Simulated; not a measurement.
# Be2ZnBr6: from a guess to a relaxed structure

Where does this trial cell of Be2ZnBr6 go when cell and atoms are let free?

Method: DFT PBE, scalar-relativistic, plane waves, PAW.

### Step 1. Starting point

Symmetry: Fm-3m, No. 225, cubic system. Conventional cell: a = 9.640 Å, b = 9.640 Å, c = 9.640 Å, α = 90.00°, β = 90.00°, γ = 90.00°. Be (site symmetry -43m) is surrounded by 12 Br at 3.41 Å. Around Zn (site symmetry m-3m) lie 6 Br at 2.33 Å. Around Br (site symmetry 4mm) lie 1 Zn at 2.33 Å.

As a file:

```
Be Zn Br
1.0
     0.00000    4.82002    4.82002
     4.82002    0.00000    4.82002
     4.82002    4.82002    0.00000
Be Zn Br
2 1 6
Direct
  0.75000 0.75000 0.75000
  0.25000 0.25000 0.25000
  0.00000 0.00000 0.00000
  0.75834 0.24166 0.75834
  0.24166 0.24166 0.75834
  0.75834 0.75834 0.24166
  0.24166 0.75834 0.24166
  0.24166 0.75834 0.75834
  0.75834 0.24166 0.24166
```

The cell is invented: species swapped into a database cell of Cs2PbCl6 (Fm-3m, No. 225), with Be on the Cs sites, Zn on the Pb sites and Br on the Cl sites. The dimensions are guesses.

### Step 2. The guess as it stands, on a coarse mesh

input.yaml reads:

```yaml
crystal:
  lattice:
    - [0.0, 4.8200246, 4.8200246]
    - [4.8200246, 0.0, 4.8200246]
    - [4.8200246, 4.8200246, 0.0]
  atoms:
    - { symbol: Be, position: [0.75, 0.75, 0.75] }
    - { symbol: Be, position: [0.25, 0.25, 0.25] }
    - { symbol: Zn, position: [0.0, 0.0, 0.0] }
    - { symbol: Br, position: [0.75834119, 0.24165881, 0.75834119] }
    - { symbol: Br, position: [0.24165881, 0.24165881, 0.75834119] }
    - { symbol: Br, position: [0.75834119, 0.75834119, 0.24165881] }
    - { symbol: Br, position: [0.24165881, 0.75834119, 0.24165881] }
    - { symbol: Br, position: [0.24165881, 0.75834119, 0.75834119] }
    - { symbol: Br, position: [0.75834119, 0.24165881, 0.24165881] }
basis:
  ecutwfc: 420
kpoints:
  mp_grid: { grid: [4, 4, 4] }
hamiltonian:
  xc: pbe
scf:
  occupations: { method: gaussian, width: 0.1 }
  lower_state_search: "off"
output:
  forces: true
  stress: true
  eigenvalues: true
```

Run with:

```console
> dft run input.yaml --threads 1 --pin off --max-ram 2048MiB --backend cpu --events-out ev --progress --plain --runs-dir out
```

Log, cut to the lines that bear on the results:

```text
Warning: RAYON_NUM_THREADS=1 ignored (pool sized by the plan → 1); use --threads N
[...]
Pseudopotentials: kind: paw
Pseudopotential: Be, paw, valence charge 2, recommended cutoff 420 eV (normal), Be.paw
Pseudopotential: Zn, paw, valence charge 12, recommended cutoff 420 eV (normal), Zn.paw
Pseudopotential: Br, paw, valence charge 7, recommended cutoff 420 eV (normal), Br.paw
Functional definition: PBE
[...]
Crystal: 9 atoms, lattice volume = 223.964 Å³
Basis set: ecut = 420 eV, 4381 PW (Γ), exchange–correlation on 96×96×96 points (8 copies of the dense FFT grid, shifted against one another)
Bands: 38, of which v1, the nominal top of the filled ones, is band 29 counted from 1 (28 counted from 0)
Symmetry: 48 space group operations
[...]
Entropy (-TS):   -0.069699 eV (-7.744 meV/atom)
Fermi energy:    3.822921 eV
[...]
--- Forces (eV/Å), atoms counted from 1 ---
  atom   1  Be     0.00000000     0.00000000    -0.00000000
  atom   2  Be    -0.00000000     0.00000000    -0.00000000
  atom   3  Zn    -0.00000000    -0.00000000     0.00000000
  atom   4  Br    -0.00000000    -2.18750701     0.00000000
  atom   5  Br     0.00000000     0.00000000     2.18750701
  atom   6  Br    -0.00000000    -0.00000000    -2.18750701
  atom   7  Br     0.00000000     2.18750701    -0.00000000
  atom   8  Br    -2.18750701     0.00000000    -0.00000000
[...]
--- Stress (GPa, compression-positive) ---
        5.408491      -0.000000       0.000000
        0.000000       5.408491       0.000000
       -0.000000       0.000000       5.408491
  P = ⅓ Tr σ = 5.4085 GPa (54.085 kbar)
--- Band table (eV; the first three rows and the last of 8) ---
[...]
```

It took 5.3 s on 1 thread of Arm Neoverse V1, shared host; peak memory 0.45 GiB.

Read-out: pressure 5.4 GPa, largest force 2.19 eV/Å, gap on this mesh none (metal). A guess like this is first relaxed loosely on the coarse mesh.

(Part 1 of 4 ends here.)
